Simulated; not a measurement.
# [In(CN)H3]- (CH3InN−): Born-Oppenheimer dynamics

Aim: follow [In(CN)H3]- (CH3InN−) for 15 steps with a Nosé-Hoover thermostat (1000 K) and see how far bonds stretch and how energy moves between motion and potential.

Method: revPBE/def2-SVP; program: unnamed code, Gaussian basis.

2 further runs of the same task are left out: 1 that didn't finish, 1 set aside as unsound or not needed.

### Step 1. Structure used throughout

An earlier r2SCAN-D4 in a triple-zeta def2 set relaxation fixed the geometry. In takes the def2 core potential; no spin-orbit term is included.

6 atoms, charge -1, spin multiplicity 1.

Atoms are counted from 1 here; the program's logs count them from 0.

Bond lengths: In1–C2 2.235 Å, In1–H4 1.758 Å, In1–H5 1.758 Å, In1–H6 1.758 Å, C2–N3 1.163 Å. Angles: C2–In1–H4 105.3°, C2–In1–H5 105.4°, C2–In1–H6 105.3°, H4–In1–H5 113.3°, H4–In1–H6 113.3°, H5–In1–H6 113.2°, In1–C2–N3 179.7°.

### Step 2. The run

Input file in.yaml:

```yaml
crystal:
  periodic: [false, false, false]
  atoms:
    - {symbol: In, position_ang: [-0.009940, -0.005194, -0.706141]}
    - {symbol: C, position_ang: [0.019529, 0.014260, 1.528357]}
    - {symbol: N, position_ang: [0.038618, 0.020104, 2.690727]}
    - {symbol: H, position_ang: [1.679604, -0.004153, -1.192165]}
    - {symbol: H, position_ang: [-0.869095, 1.455479, -1.174493]}
    - {symbol: H, position_ang: [-0.858715, -1.480496, -1.146286]}
basis:
  gaussian: {orbitals: def2-SVP}
total_charge: -1
hamiltonian: {xc: {name: revPBE}}
md: {timestep: 0.5 fs, n_steps: 15, ensemble: nvt_nose_hoover, temperature: 1000, initial_velocities: maxwell_boltzmann, seed: 733}
scf: {omitted_lower_state_checks: [starts]}
```

Started as:

```sh
$ dft run in.yaml --threads 4 --pin off --events-out ev --progress --plain --max-ram 3916MiB
```

The program printed:

```text
Functional definition: revPBE
  name "revPBE"
  cite "Zhang & Yang, Phys. Rev. Lett. 80, 890 (1998) doi:10.1103/PhysRevLett.80.890"
  cite "Perdew, Burke & Ernzerhof, Phys. Rev. Lett. 77, 3865 (1996) doi:10.1103/PhysRevLett.77.3865"
  parameter kappa = 1.245
  parameter beta = 0.06672455060314922
  exchange = pbe_x(kappa = kappa, mu = beta*pi^2/3)
  correlation = pbe_c(beta = beta)
these checks for a lower state are left out or cut short: starts
820 factors; their error is unknown
mean field evaluation 1: about -7746.8919 eV, gradient 2.4e1 eV
mean field evaluation 2: about -7746.7013 eV, gradient 2.7e1 eV
mean field evaluation 4: about -7748.5991 eV, gradient 2.0e0 eV
mean field evaluation 8: about -7748.6103 eV, gradient 3.1e-2 eV
mean field evaluation 16: about -7748.5885 eV, gradient 2.9e-5 eV
mean field -7748.58853012 eV, -284.7553763000 hartree, gradient 2.9e-5 eV, S^2 0.000000; 0 other end points of the search recorded, 0 dependent functions left out
the calculation of the forces begins
reference -7748.58858783 eV, -284.7553784209 hartree; 19, 19 occupied and 50, 50 virtual orbitals, 820 factors
md step     0: t =     0.00 fs  T =  1000.0 K  F+E_penalty+E_count = -7748.58853012 eV  E_kin = 0.517040 eV  conserved = -7748.07149013 eV  (23 SCF iters)
these checks for a lower state are left out or cut short: starts, cluster_reference, orbital_swaps, neighbouring_geometries, increment
820 factors; their error is unknown
mean field -7748.58591589 eV, -284.7552802288 hartree, gradient 1.2e-5 eV, S^2 0.000000; 0 other end points of the search recorded, 0 dependent functions left out
the calculation of the forces begins
reference -7748.58597358 eV, -284.7552823489 hartree; 19, 19 occupied and 50, 50 virtual orbitals, 820 factors
md step     1: t =     0.50 fs  T =   994.9 K  F+E_penalty+E_count = -7748.58591589 eV  E_kin = 0.514400 eV  conserved = -7748.07151620 eV  (27 SCF iters)
these checks for a lower state are left out or cut short: starts, cluster_reference, orbital_swaps, neighbouring_geometries, increment
820 factors; their error is unknown
mean field -7748.57963155 eV, -284.7550492837 hartree, gradient 1.3e-5 eV, S^2 0.000000; 0 other end points of the search recorded, 0 dependent functions left out
the calculation of the forces begins
reference -7748.57968923 eV, -284.7550514034 hartree; 19, 19 occupied and 50, 50 virtual orbitals, 820 factors
md step     2: t =     1.00 fs  T =   982.7 K  F+E_penalty+E_count = -7748.57963155 eV  E_kin = 0.508102 eV  conserved = -7748.07152956 eV  (27 SCF iters)
these checks for a lower state are left out or cut short: starts, cluster_reference, orbital_swaps, neighbouring_geometries, increment
820 factors; their error is unknown
mean field evaluation 32: about -7748.5917 eV, gradient 4.6e-3 eV
mean field -7748.56957176 eV, -284.7546795932 hartree, gradient 1.3e-5 eV, S^2 0.000000; 0 other end points of the search recorded, 0 dependent functions left out
the calculation of the forces begins
reference -7748.56962944 eV, -284.7546817127 hartree; 19, 19 occupied and 50, 50 virtual orbitals, 820 factors
md step     3: t =     1.50 fs  T =   963.3 K  F+E_penalty+E_count = -7748.56957176 eV  E_kin = 0.498048 eV  conserved = -7748.07152498 eV  (27 SCF iters)
these checks for a lower state are left out or cut short: starts, cluster_reference, orbital_swaps, neighbouring_geometries, increment
820 factors; their error is unknown
mean field -7748.55589855 eV, -284.7541771118 hartree, gradient 1.3e-5 eV, S^2 0.000000; 0 other end points of the search recorded, 0 dependent functions left out
the calculation of the forces begins
reference -7748.55595621 eV, -284.7541792310 hartree; 19, 19 occupied and 50, 50 virtual orbitals, 820 factors
md step     4: t =     2.00 fs  T =   936.9 K  F+E_penalty+E_count = -7748.55589855 eV  E_kin = 0.484401 eV  conserved = -7748.07150022 eV  (27 SCF iters)
these checks for a lower state are left out or cut short: starts, cluster_reference, orbital_swaps, neighbouring_geometries, increment
820 factors; their error is unknown
mean field -7748.53907286 eV, -284.7535587791 hartree, gradient 1.4e-5 eV, S^2 0.000000; 0 other end points of the search recorded, 0 dependent functions left out
the calculation of the forces begins
reference -7748.53913051 eV, -284.7535608979 hartree; 19, 19 occupied and 50, 50 virtual orbitals, 820 factors
md step     5: t =     2.50 fs  T =   904.4 K  F+E_penalty+E_count = -7748.53907286 eV  E_kin = 0.467621 eV  conserved = -7748.07145721 eV  (27 SCF iters)
these checks for a lower state are left out or cut short: starts, cluster_reference, orbital_swaps, neighbouring_geometries, increment
820 factors; their error is unknown
mean field -7748.51982378 eV, -284.7528513887 hartree, gradient 1.5e-5 eV, S^2 0.000000; 0 other end points of the search recorded, 0 dependent functions left out
the calculation of the forces begins
reference -7748.51988142 eV, -284.7528535068 hartree; 19, 19 occupied and 50, 50 virtual orbitals, 820 factors
md step     6: t =     3.00 fs  T =   867.3 K  F+E_penalty+E_count = -7748.51982378 eV  E_kin = 0.448433 eV  conserved = -7748.07140158 eV  (27 SCF iters)
these checks for a lower state are left out or cut short: starts, cluster_reference, orbital_swaps, neighbouring_geometries, increment
820 factors; their error is unknown
mean field evaluation 64: about -7748.4991 eV, gradient 1.6e-5 eV
mean field -7748.49905864 eV, -284.7520882837 hartree, gradient 1.6e-5 eV, S^2 0.000000; 0 other end points of the search recorded, 0 dependent functions left out
the calculation of the forces begins
reference -7748.49911625 eV, -284.7520904009 hartree; 19, 19 occupied and 50, 50 virtual orbitals, 820 factors
md step     7: t =     3.50 fs  T =   827.3 K  F+E_penalty+E_count = -7748.49905864 eV  E_kin = 0.427735 eV  conserved = -7748.07134216 eV  (27 SCF iters)
these checks for a lower state are left out or cut short: starts, cluster_reference, orbital_swaps, neighbouring_geometries, increment
820 factors; their error is unknown
mean field -7748.47773293 eV, -284.7513045783 hartree, gradient 1.7e-5 eV, S^2 0.000000; 0 other end points of the search recorded, 0 dependent functions left out
the calculation of the forces begins
reference -7748.47779050 eV, -284.7513066942 hartree; 19, 19 occupied and 50, 50 virtual orbitals, 820 factors
md step     8: t =     4.00 fs  T =   786.2 K  F+E_penalty+E_count = -7748.47773293 eV  E_kin = 0.406474 eV  conserved = -7748.07128786 eV  (27 SCF iters)
these checks for a lower state are left out or cut short: starts, cluster_reference, orbital_swaps, neighbouring_geometries, increment
820 factors; their error is unknown
mean field -7748.45671775 eV, -284.7505322847 hartree, gradient 1.8e-5 eV, S^2 0.000000; 0 other end points of the search recorded, 0 dependent functions left out
the calculation of the forces begins
reference -7748.45677529 eV, -284.7505343991 hartree; 19, 19 occupied and 50, 50 virtual orbitals, 820 factors
md step     9: t =     4.50 fs  T =   745.6 K  F+E_penalty+E_count = -7748.45671775 eV  E_kin = 0.385516 eV  conserved = -7748.07124532 eV  (27 SCF iters)
these checks for a lower state are left out or cut short: starts, cluster_reference, orbital_swaps, neighbouring_geometries, increment
820 factors; their error is unknown
mean field -7748.43669879 eV, -284.7497966014 hartree, gradient 1.9e-5 eV, S^2 0.000000; 0 other end points of the search recorded, 0 dependent functions left out
the calculation of the forces begins
reference -7748.43675628 eV, -284.7497987142 hartree; 19, 19 occupied and 50, 50 virtual orbitals, 820 factors
md step    10: t =     5.00 fs  T =   707.0 K  F+E_penalty+E_count = -7748.43669879 eV  E_kin = 0.365544 eV  conserved = -7748.07121758 eV  (27 SCF iters)
these checks for a lower state are left out or cut short: starts, cluster_reference, orbital_swaps, neighbouring_geometries, increment
820 factors; their error is unknown
mean field -7748.41812863 eV, -284.7491141606 hartree, gradient 2.0e-5 eV, S^2 0.000000; 0 other end points of the search recorded, 0 dependent functions left out
the calculation of the forces begins
reference -7748.41818607 eV, -284.7491162716 hartree; 19, 19 occupied and 50, 50 virtual orbitals, 820 factors
md step    11: t =     5.50 fs  T =   671.1 K  F+E_penalty+E_count = -7748.41812863 eV  E_kin = 0.347010 eV  conserved = -7748.07120383 eV  (27 SCF iters)
these checks for a lower state are left out or cut short: starts, cluster_reference, orbital_swaps, neighbouring_geometries, increment
820 factors; their error is unknown
mean field evaluation 96: about -7748.4012 eV, gradient 1.1e-1 eV
mean field -7748.40123513 eV, -284.7484933362 hartree, gradient 2.1e-5 eV, S^2 0.000000; 0 other end points of the search recorded, 0 dependent functions left out
the calculation of the forces begins
reference -7748.40129253 eV, -284.7484954455 hartree; 19, 19 occupied and 50, 50 virtual orbitals, 820 factors
md step    12: t =     6.00 fs  T =   638.5 K  F+E_penalty+E_count = -7748.40123513 eV  E_kin = 0.330147 eV  conserved = -7748.07120086 eV  (27 SCF iters)
these checks for a lower state are left out or cut short: starts, cluster_reference, orbital_swaps, neighbouring_geometries, increment
820 factors; their error is unknown
mean field -7748.38606859 eV, -284.7479359759 hartree, gradient 2.2e-5 eV, S^2 0.000000; 0 other end points of the search recorded, 0 dependent functions left out
the calculation of the forces begins
reference -7748.38612593 eV, -284.7479380833 hartree; 19, 19 occupied and 50, 50 virtual orbitals, 820 factors
md step    13: t =     6.50 fs  T =   609.3 K  F+E_penalty+E_count = -7748.38606859 eV  E_kin = 0.315009 eV  conserved = -7748.07120432 eV  (27 SCF iters)
these checks for a lower state are left out or cut short: starts, cluster_reference, orbital_swaps, neighbouring_geometries, increment
820 factors; their error is unknown
mean field -7748.37256361 eV, -284.7474396773 hartree, gradient 2.2e-5 eV, S^2 0.000000; 0 other end points of the search recorded, 0 dependent functions left out
the calculation of the forces begins
reference -7748.37262091 eV, -284.7474417828 hartree; 19, 19 occupied and 50, 50 virtual orbitals, 820 factors
md step    14: t =     7.00 fs  T =   583.2 K  F+E_penalty+E_count = -7748.37256361 eV  E_kin = 0.301534 eV  conserved = -7748.07121043 eV  (27 SCF iters)
these checks for a lower state are left out or cut short: starts, cluster_reference, orbital_swaps, neighbouring_geometries, increment
820 factors; their error is unknown
mean field -7748.36059277 eV, -284.7469997567 hartree, gradient 2.3e-5 eV, S^2 0.000000; 0 other end points of the search recorded, 0 dependent functions left out
the calculation of the forces begins
reference -7748.36065001 eV, -284.7470018603 hartree; 19, 19 occupied and 50, 50 virtual orbitals, 820 factors
these checks for a lower state are left out or cut short: starts
820 factors; their error is unknown
mean field -7748.36059277 eV, -284.7469997567 hartree, gradient 2.3e-5 eV, S^2 0.000000; 0 other end points of the search recorded, 0 dependent functions left out
the calculation of the forces begins
reference -7748.36065001 eV, -284.7470018603 hartree; 19, 19 occupied and 50, 50 virtual orbitals, 820 factors
md step    15: t =     7.50 fs  T =   560.1 K  F+E_penalty+E_count = -7748.36059277 eV  E_kin = 0.289597 eV  conserved = -7748.07121796 eV  (11 SCF iters)
Total energy: -7748.36065001 eV, -284.7470018603 hartree
Atom 0 at    -0.009409    -0.013182    -0.706509 Å, force     0.490649     1.666567    -0.252076 eV/Å
Atom 1 at     0.044094     0.017393     1.499013 Å, force     0.123739    -0.288703     2.275892 eV/Å
Atom 2 at     0.012778     0.038077     2.696013 Å, force     0.044483     0.013834    -1.598072 eV/Å
Atom 3 at     1.759056     0.273118    -1.305364 Å, force    -0.732213    -0.342473     0.168721 eV/Å
Atom 4 at    -0.835537     1.710886    -0.740964 Å, force     0.190569    -0.738812    -0.347148 eV/Å
Atom 5 at    -0.965791    -1.390417    -1.148527 Å, force    -0.117228    -0.310412    -0.247317 eV/Å
Dipole moment:    -0.023319    -0.258403    -0.678823 e Å
Checks for a lower state left out: starts
```

Run time: 11 s. Hardware: 4 threads of Arm Neoverse V1, shared host.

### Step 3. Frames and traces

Step by step, with energies from the first frame:

| time (fs) | T (K) | potential (meV) | conserved (meV) | In1–H5 (Å) |
| --- | --- | --- | --- | --- |
| 0.0 | 1000 | 0.0 | 0.00 | 1.758 |
| 0.5 | 995 | 2.6 | -0.03 | 1.766 |
| 1.0 | 983 | 8.9 | -0.04 | 1.776 |
| 1.5 | 963 | 19.0 | -0.04 | 1.786 |
| 2.0 | 937 | 32.6 | -0.01 | 1.798 |
| 2.5 | 904 | 49.5 | 0.03 | 1.810 |
| 3.0 | 867 | 68.7 | 0.09 | 1.822 |
| 3.5 | 827 | 89.5 | 0.15 | 1.834 |
| 4.0 | 786 | 110.8 | 0.20 | 1.847 |
| 4.5 | 746 | 131.8 | 0.25 | 1.859 |
| 5.0 | 707 | 151.8 | 0.27 | 1.870 |
| 5.5 | 671 | 170.4 | 0.29 | 1.881 |
| 6.0 | 639 | 187.3 | 0.29 | 1.890 |
| 6.5 | 609 | 202.5 | 0.29 | 1.899 |
| 7.0 | 583 | 216.0 | 0.28 | 1.906 |
| 7.5 | 560 | 227.9 | 0.27 | 1.912 |

Positions (Å) and forces (eV/Å) at 7.5 fs:

```xyz
6

In   -0.009   -0.013   -0.707    0.491    1.667   -0.252
C     0.044    0.017    1.499    0.124   -0.289    2.276
N     0.013    0.038    2.696    0.044    0.014   -1.598
H     1.759    0.273   -1.305   -0.732   -0.342    0.169
H    -0.836    1.711   -0.741    0.191   -0.739   -0.347
H    -0.966   -1.390   -1.149   -0.117   -0.310   -0.247
```

### Step 4. Results

```
                              quantity                          value
                                length             15 steps of 0.5 fs
     temperature, first and last frame                    1000, 560 K
              temperature, second half  mean 663 K, from 560 to 786 K
                swing of the potential                        228 meV
largest change of the conserved energy                       0.29 meV
                       range of In1–H5               1.758 to 1.912 Å
```

In words: The conserved energy moves by 0.29 meV, 0.1 % of the potential's swing, so the step is short enough for this stretch. In1–H5 swings most, by 0.15 Å; no bond breaks. A run of 8 fs gives no averages.
